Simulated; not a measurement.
# Ta3Ru: symmetry broken, then relaxed, part 3 of 4

The task, for Ta3Ru: break the symmetry and see whether a relaxation comes back and disturb the structure and relax it again.

DFT LDA, scalar-relativistic, plane waves, PAW. Earlier steps stand in the parts before.

**9. Zero of the scan**

Input file input.yaml:

```yaml
crystal:
  lattice:
    - [0.0, 3.1721138539, 3.1721138539]
    - [3.1721138539, 0.0, 3.1721138539]
    - [3.1721138539, 3.1721138539, 0.0]
  atoms:
    - { symbol: Ta, position: [0.25, 0.25, 0.25] }
    - { symbol: Ta, position: [0.75, 0.75, 0.75] }
    - { symbol: Ta, position: [0.5, 0.5, 0.5] }
    - { symbol: Ru, position: [0.0, 0.0, 0.0] }
basis:
  ecutwfc: 420
kpoints:
  mp_grid: { grid: [10, 10, 10] }
hamiltonian:
  xc: lda
scf:
  occupations: { method: gaussian, width: 0.15 }
output:
  forces: true
  stress: true
  eigenvalues: true
  write_density: true
  write_potential: true
  elf: true
  volumetric_format: npy
```

Run with:

```bash
$ dft run input.yaml --threads 2 --pin off --max-ram 5120MiB --backend cpu --events-out ev --progress --plain --runs-dir out
```

Standard output:

```text
Warning: RAYON_NUM_THREADS=2 ignored (pool sized by the plan → 2); use --threads N
Engine: dft, aarch64-unknown-linux-gnu
Pseudopotentials: kind: paw
Pseudopotential: Ta, paw, valence charge 13, recommended cutoff 420 eV (normal), Ta.paw
Pseudopotential: Ru, paw, valence charge 16, recommended cutoff 420 eV (normal), Ru.paw
Functional definition: SPW92
  exchange = slater_x
  correlation = pw_c
Crystal: 4 atoms, lattice volume = 63.838 Å³
Basis set: ecut = 420 eV, 1243 PW (Γ)
Bands: 33, of which v1, the nominal top of the filled ones, is band 28 counted from 1 (27 counted from 0)
Symmetry: 48 space group operations
Space group: Fm-3m (ITA 225), of the structure as read, at distance tolerance 4.0e-5 Å
k-points: 47 of 1000
Non-local potential: Ta, projectors of the file, l = 0: 3, l = 1: 2, l = 2: 2, l = 3: 1
Non-local potential: Ru, projectors of the file, l = 0: 3, l = 1: 2, l = 2: 2, l = 3: 1
PAW form: soft (Blöchl's): semilocal exchange-correlation on the pseudo side does not see the compensation charge
PAW frozen core: Ta, regenerated for the run's functional, and the local potential with it (the file was generated under x = pbe(κ = 0.804, μ = 0.2195149727645171), c = pbe(β = 0.06672455060314922))
PAW frozen core: Ru, regenerated for the run's functional, and the local potential with it (the file was generated under x = pbe(κ = 0.804, μ = 0.2195149727645171), c = pbe(β = 0.06672455060314922))
PAW one-centre angular grid: Ta, 590 points (default); XC on 64 Gauss nodes
PAW one-centre angular grid: Ru, 590 points (default); XC on 64 Gauss nodes
Initial density: superposition of atomic densities (neutral atoms: chi_scale 0, normalization atom), corrected by the library's trained network
Initial wavefunctions: pseudopotential atomic-orbital guess
Functional: x = slater, c = lda
SCF iter   1: F=—  HF=-34807.038055 eV  |F-HF|=—  |Δ(HF+E_count)|=         —  Δρ=1.12e-2  dr2=1.32e-1  ethr=1.77e-3  ⟨swp⟩=4.7  Hψ=5499  notcnv=0
preconditioner: auto → Kerker (q_TF=auto, 2.661 Å⁻¹)  [metal: Δε(μ)=0.043 eV  Ē_g=4.640 eV  σ=0.150 eV  W_gap=0.16  n_scr=14 (ndim 8)  ℏωp=22.3 eV  f_vac=0.000  D(μ)=2.05/eV (n_scr^D=14)]
SCF iter   2: F=—  HF=-34807.025510 eV  |F-HF|=—  |Δ(HF+E_count)|=   1.25e-2  Δρ=5.44e-3  dr2=3.03e-2  ethr=2.40e-4  ⟨swp⟩=1.0  Hψ=1927  notcnv=0
SCF iter   3: F=—  HF=-34807.021323 eV  |F-HF|=—  |Δ(HF+E_count)|=   4.19e-3  Δρ=8.48e-4  dr2=4.88e-4  ethr=5.52e-5  ⟨swp⟩=2.0  Hψ=1857  notcnv=0
SCF iter   4: F=—  HF=-34807.021198 eV  |F-HF|=—  |Δ(HF+E_count)|=   1.24e-4  Δρ=1.14e-4  dr2=7.26e-6  ethr=8.86e-7  ⟨swp⟩=2.0  Hψ=2347  notcnv=0
SCF iter   5: F=—  HF=-34807.021196 eV  |F-HF|=—  |Δ(HF+E_count)|=   2.34e-6  Δρ=3.03e-5  dr2=6.67e-7  ethr=1.32e-8  ⟨swp⟩=2.0  Hψ=2463  notcnv=0
SCF iter   6: F=-34807.021196 eV  HF=-34807.021196 eV  |F-HF|=2.18e-8  |Δ(HF+E_count)|=   5.56e-8  Δρ=5.63e-6  dr2=2.53e-8  ethr=1.82e-10  ⟨swp⟩=11.8  Hψ=10367  notcnv=0
SCF 1 converged in 6 iterations: F = -34807.021196 eV  dr2 = 2.53e-8
SCF converged after 6 iterations
Free energy (F): -34807.021196 eV
Harris-Foulkes:  -34807.021196 eV  (|F-HF|=2.18e-8)
Internal energy: -34806.997603 eV  (E = F + TS)
E sigma→0 (E₀):  -34807.009400 eV
Entropy (-TS):   -0.023593 eV (-5.898 meV/atom)
Fermi energy:    20.803334 eV
--- Per-component energies (eV) ---
  E_band       = -332.072062
  E_kinetic    = 1620.348423
  E_local      = -2937.648394  (includes V_loc(G=0)·N_el)
  E_nonlocal   = 411.804354
  E_hartree    = 1004.401022
  E_xc         = -843.103239
  E_vxc        = -855.024931  (∫ρ·V_xc dr)
  E_paw        = -27789.238070  (= ΣΔE_a)
  E_vpaw       = -580.348686  (= ΣTr[D̂ρ^β])
  E_aug_tail   = 0.000249  (compensation charges beyond the density's cutoff)
  E_ewald      = -6274.910341
  E_core_change = 1.348393  (= ΣΔE_core)
  E_smearing   = -0.023593  (= −TS)
  E_closure    = 0.000000  (closes the sum)
  Σ components = -34807.021196   (vs F -34807.021196, Δ=0.00e0)
--- Forces (eV/Å), atoms counted from 1 ---
  atom   1  Ta     0.00000000    -0.00000000     0.00000000
  atom   2  Ta     0.00000000     0.00000000    -0.00000000
  atom   3  Ta     0.00000000    -0.00000000    -0.00000000
  atom   4  Ru    -0.00000000     0.00000000     0.00000000
  max |Σ_I F_I| component: 9.25e-18 eV/Å
--- Stress (GPa, compression-positive) ---
       -0.013220       0.000000       0.000000
        0.000000      -0.013220       0.000000
       -0.000000      -0.000000      -0.013220
  P = ⅓ Tr σ = -0.0132 GPa (-0.132 kbar)
--- Band table (eV; the first three rows and the last of 47) ---
  k-point 0: bands = ["-51.8449", "-46.5801", "-46.5195", "-45.8956", "-21.9072", "-21.9072", "-21.9072", "-13.2672", "-13.2672", "-13.2672", "-13.2472", "-13.2472", "-13.2472", "-12.3205", "-12.3205", "-12.3205", "12.4692", "15.7118", "15.7118", "18.0136", "18.0136", "18.0136", "18.9097", "18.9097", "18.9097", "20.5970", "20.5970", "20.5970", "21.8194", "21.8194", "25.4891", "25.4891", "26.0139"]
  k-point 1: bands = ["-51.8448", "-46.5778", "-46.5205", "-45.8972", "-21.9074", "-21.9074", "-21.9071", "-13.3478", "-13.3096", "-13.3096", "-13.2084", "-13.2084", "-13.1506", "-12.3379", "-12.3161", "-12.3161", "12.6497", "15.8282", "15.8282", "17.7426", "17.9612", "17.9612", "18.9229", "18.9340", "18.9340", "20.5202", "20.5202", "20.7192", "21.8461", "21.8461", "25.3952", "25.3952", "25.4399"]
  k-point 2: bands = ["-51.8446", "-46.5715", "-46.5235", "-45.9012", "-21.9080", "-21.9080", "-21.9067", "-13.3944", "-13.3579", "-13.3579", "-13.1696", "-13.1696", "-13.0744", "-12.3706", "-12.3043", "-12.3043", "13.1652", "16.1635", "16.1635", "17.3075", "17.8660", "17.8660", "18.6954", "18.9507", "18.9507", "20.2494", "20.2494", "21.0409", "21.9785", "21.9785", "23.5821", "24.9441", "24.9441"]
  k-point 46: bands = ["-51.8439", "-46.5428", "-46.5384", "-45.9181", "-21.9127", "-21.9091", "-21.9054", "-13.6362", "-13.4367", "-13.2893", "-13.2620", "-12.9656", "-12.9539", "-12.3992", "-12.3028", "-12.2307", "15.8280", "15.9793", "16.2499", "16.5731", "17.9819", "18.3595", "18.3721", "19.1831", "19.5043", "19.7888", "20.0652", "20.5445", "21.3004", "21.9112", "22.6604", "23.0595", "24.8762"]
```

Run time: 3.1 s. Hardware: 2 threads of Arm Neoverse V2, shared host; peak memory 0.34 GiB.

Axes a, b and c in the maps are those of this run's conventional cell (a, b, c = 6.344, 6.344, 6.344 Å).

Density in a lattice plane of the grid's cell (edges 6.34 and 6.34 Å, at 0.000 of the third edge), which holds Ta and Ru.

Values in e/Å³, 12 rows by 12 columns:
```
 5.67  2.56  0.42  0.25  0.37  2.14  3.74  2.14  0.38  0.25  0.42  2.56
 0.56  0.42  0.28  0.25  0.28  0.37  0.49  0.38  0.28  0.25  0.28  0.42
 0.25  0.25  0.25  0.24  0.25  0.25  0.25  0.25  0.25  0.24  0.25  0.25
 0.49  0.37  0.28  0.25  0.28  0.42  0.56  0.42  0.28  0.25  0.28  0.38
 3.74  2.14  0.37  0.25  0.42  2.56  5.67  2.56  0.42  0.25  0.38  2.14
 3.20  3.74  0.49  0.25  0.56  5.67 10.09  5.67  0.56  0.25  0.49  3.74
 3.74  2.14  0.38  0.25  0.42  2.56  5.67  2.56  0.42  0.25  0.37  2.14
 0.49  0.38  0.28  0.25  0.28  0.42  0.56  0.42  0.28  0.25  0.28  0.37
 0.25  0.25  0.25  0.24  0.25  0.25  0.25  0.25  0.25  0.24  0.25  0.25
 0.56  0.42  0.28  0.25  0.28  0.38  0.49  0.37  0.28  0.25  0.28  0.42
 5.67  2.56  0.42  0.25  0.38  2.14  3.74  2.14  0.37  0.25  0.42  2.56
10.09  5.67  0.56  0.25  0.49  3.74  3.20  3.74  0.49  0.25  0.56  5.67
```
Columns run along the first of these edges and rows up along the second, over one cell in 12 and 12 even steps from the bottom left corner. Atoms in the plane (fractional): Ta at (0.00, 0.50), Ta at (0.50, 0.00), Ru at (0.00, 0.00), Ru at (0.50, 0.50).

ELF in the same plane.

Ten even steps from ' ' (0.03) to '@' (0.68):
```
##%%@@++--==++--::**@@%%++%%@@**::--++==--++@@%%
%%%%**--==++**++--==##@@@@@@##----++**++==--**%%
------==++******++--------------++******++==----
--==++****++++++**++==::::::==++**++++++****++==
++++******++==++******++++++******++==++******++
::::==++**++++++****++==--==++****++++++**++==::
--------++******++==----------==++******++------
@@@@##==--++**++==--**%%%%%%**--==++**++----##@@
++%%@@**::--++==--++@@%%##%%@@++--==++--::**@@%%
  --@@##::::++==::++@@**..**@@++::==++::::##@@--
++%%@@**::--++==--++@@%%##%%@@++--==++--::**@@%%
@@@@##----++**++==--**%%%%%%**--==++**++--==##@@
--------++******++==----------==++******++------
::::==++**++++++****++==--==++****++++++**++==::
++++******++==++******++++++******++==++******++
--==++****++++++**++==::::::==++**++++++****++==
------==++******++--------------++******++==----
%%%%**--==++**++----##@@@@@@##==--++**++==--**%%
##%%@@++--==++--::**@@%%++%%@@**::--++==--++@@%%
..**@@++::==++::::##@@--  --@@##::::++==::++@@**
```
Columns run along the first of these edges and rows up along the second, over one cell in 24 and 20 even steps from the bottom left corner. Atoms in the plane (fractional): Ta at (0.00, 0.50), Ta at (0.50, 0.00), Ru at (0.00, 0.00), Ru at (0.50, 0.50).

Both are smooth fields of the valence electrons: close to the nuclei they are not physical.

Outside the cores ELF peaks at 0.48 between the atoms, 1.8 Å from Ru.

The reference gives a free energy of -34807.0212 eV, pressure -0.01 GPa, largest force 0.000 eV/Å and gap on the mesh none (metal).

**10. Changed: xc_grid 2**

input.yaml: that of step 9 with these lines changed.

```diff
@@ -12,2 +12,3 @@
   ecutwfc: 420
+  xc_grid: 2
 kpoints:
@@ -20,7 +21,3 @@
   forces: true
+  eigenvalues: true
   stress: true
-  eigenvalues: true
-  write_density: true
-  write_potential: true
-  elf: true
-  volumetric_format: npy
```

Run with:

```bash
$ dft run input.yaml --threads 2 --pin off --max-ram 5120MiB --backend cpu --events-out ev --progress --plain --runs-dir out
```

Standard output (excerpt; [...] marks lines left out):

```text
Warning: RAYON_NUM_THREADS=2 ignored (pool sized by the plan → 2); use --threads N
[...]
Pseudopotentials: kind: paw
Pseudopotential: Ta, paw, valence charge 13, recommended cutoff 420 eV (normal), Ta.paw
Pseudopotential: Ru, paw, valence charge 16, recommended cutoff 420 eV (normal), Ru.paw
Functional definition: SPW92
[...]
Crystal: 4 atoms, lattice volume = 63.838 Å³
[...]
--- Forces (eV/Å), atoms counted from 1 ---
  atom   1  Ta    -0.00000000     0.00000000    -0.00000000
  atom   2  Ta    -0.00000000    -0.00000000    -0.00000000
  atom   3  Ta     0.00000000    -0.00000000     0.00000000
  atom   4  Ru    -0.00000000     0.00000000     0.00000000
[...]
--- Stress (GPa, compression-positive) ---
       -0.013205       0.000000      -0.000000
        0.000000      -0.013205       0.000000
       -0.000000       0.000000      -0.013205
  P = ⅓ Tr σ = -0.0132 GPa (-0.132 kbar)
--- Band table (eV; the first three rows and the last of 47) ---
[...]
```

It took 2.4 s on 2 threads of Arm Neoverse V2, shared host; peak memory 0.34 GiB.

```tsv
run	ending	energy change	pressure (GPa)	gap (eV)	force (eV/Å)	cycles	time
step 9	converged	0	0.0	0.00	0.00	6	3.1 s
variant	converged	0.0 meV/atom	0.0	0.00	0.00	6	2.4 s
```

Changing the numerical grids leaves the energy as it was (0.0 meV/atom).

**11. Breaking the symmetry**

Atom 2 moved 0.06 Å. Displacements in the unstrained cell, with the mean shift removed:

```tsv
atom	ux (Å)	uy (Å)	uz (Å)
Ta1	0.015	0.003	-0.002
Ta2	-0.044	-0.008	0.007
Ta3	0.015	0.003	-0.002
Ru4	0.015	0.003	-0.002
```

**12. The disturbed cell, one point**

Input file input.yaml:

```yaml
crystal:
  lattice:
    - [0.0, 3.1721138539, 3.1721138539]
    - [3.1721138539, 0.0, 3.1721138539]
    - [3.1721138539, 3.1721138539, 0.0]
  atoms:
    - { symbol: Ta, position: [0.2477474169, 0.2514963669, 0.2530948619] }
    - { symbol: Ta, position: [0.7567577493, 0.7455108993, 0.7407154142] }
    - { symbol: Ta, position: [0.4977474169, 0.5014963669, 0.5030948619] }
    - { symbol: Ru, position: [-0.0022525831, 0.0014963669, 0.0030948619] }
basis:
  ecutwfc: 420
kpoints:
  mp_grid: { grid: [10, 10, 10] }
hamiltonian:
  xc: lda
scf:
  occupations: { method: gaussian, width: 0.15 }
output:
  forces: true
  stress: true
  eigenvalues: true
```

Run with:

```bash
$ dft run input.yaml --threads 2 --pin off --max-ram 5120MiB --backend cpu --events-out ev --progress --plain --runs-dir out
```

Standard output (excerpt; [...] marks lines left out):

```text
Warning: RAYON_NUM_THREADS=2 ignored (pool sized by the plan → 2); use --threads N
[...]
Pseudopotentials: kind: paw
Pseudopotential: Ta, paw, valence charge 13, recommended cutoff 420 eV (normal), Ta.paw
Pseudopotential: Ru, paw, valence charge 16, recommended cutoff 420 eV (normal), Ru.paw
Functional definition: SPW92
[...]
Crystal: 4 atoms, lattice volume = 63.838 Å³
Basis set: ecut = 420 eV, 1243 PW (Γ)
[...]
--- Forces (eV/Å), atoms counted from 1 ---
  atom   1  Ta    -0.22045824    -0.04076806     0.03681578
  atom   2  Ta     0.83462118     0.14953425    -0.13352036
  atom   3  Ta    -0.39266648    -0.06666284     0.05853804
  atom   4  Ru    -0.22148248    -0.04210038     0.03816412
[...]
--- Stress (GPa, compression-positive) ---
        0.216914      -0.054054       0.059976
       -0.054054       0.179521       0.322539
        0.059976       0.322539       0.179269
  P = ⅓ Tr σ = 0.1919 GPa (1.919 kbar)
--- Band table (eV; the first three rows and the last of 504) ---
[...]
```

It took 46 s on 2 threads of Arm Neoverse V2, shared host; peak memory 1 GiB.

**13. Variant: hubbard.sites [{species: Ru, l: d, u_eff: 6.0}], hubbard.double_counting fll, preconditioner kerker**

input.yaml: that of step 12 with these lines changed.

```diff
@@ -16,7 +16,9 @@
   xc: lda
+  hubbard: { sites: [{ species: Ru, l: d, u_eff: 6.0 }], double_counting: fll }
 scf:
   occupations: { method: gaussian, width: 0.15 }
+  mixing: { preconditioner: kerker }
 output:
   forces: true
+  eigenvalues: true
   stress: true
-  eigenvalues: true
```

Run with:

```bash
$ dft run input.yaml --threads 2 --pin off --max-ram 5120MiB --backend cpu --events-out ev --progress --plain --runs-dir out
```

Standard output (excerpt; [...] marks lines left out):

```text
Warning: RAYON_NUM_THREADS=2 ignored (pool sized by the plan → 2); use --threads N
Ta: projections on atomic orbitals take those of the free atom [Kr 4d10 4f14] 5s2 5p6 5d3 6s2, of charge +0.00 (hamiltonian.pseudopotentials.projection_atoms); the dataset's partial waves leave at most 6.0e-5 of an orbital's norm unspanned inside its sphere
[...]
  atom   1  Ta    -0.19366253    -0.03604821     0.03259442
  atom   2  Ta     0.76725314     0.13783855    -0.12310016
  atom   3  Ta    -0.37636239    -0.06380461     0.05596296
  atom   4  Ru    -0.19723780    -0.03798713     0.03454429
[...]
--- Stress (GPa, compression-positive) ---
        0.801641      -0.047619       0.053422
       -0.047619       0.789139       0.305581
        0.053422       0.305581       0.789050
  P = ⅓ Tr σ = 0.7933 GPa (7.933 kbar)
--- Band table (eV; the first three rows and the last of 504) ---
[...]
Occupation matrices written to <dir>
```

It took 71 s on 2 threads of Arm Neoverse V2, shared host; peak memory 1.8 GiB.

```tsv
run	ending	energy change	pressure (GPa)	gap (eV)	force (eV/Å)	cycles	time
step 12	converged	0	0.2	0.00	0.86	6	46 s
variant	converged	+1.42 eV/atom (U changed: no physical gain or loss)	0.8	0.00	0.79	10	71 s
```

Changing the Hubbard U and mixing moves the energy by +1.42 eV/atom, and the pressure goes from 0.2 to 0.8 GPa and the largest force goes from 0.86 to 0.79 eV/Å. The U term adds an energy of its own, so the shift says nothing about which run is better. Cost: 10 SCF cycles against 6, 71 s against 46 s.

[end of part 3 of 4]
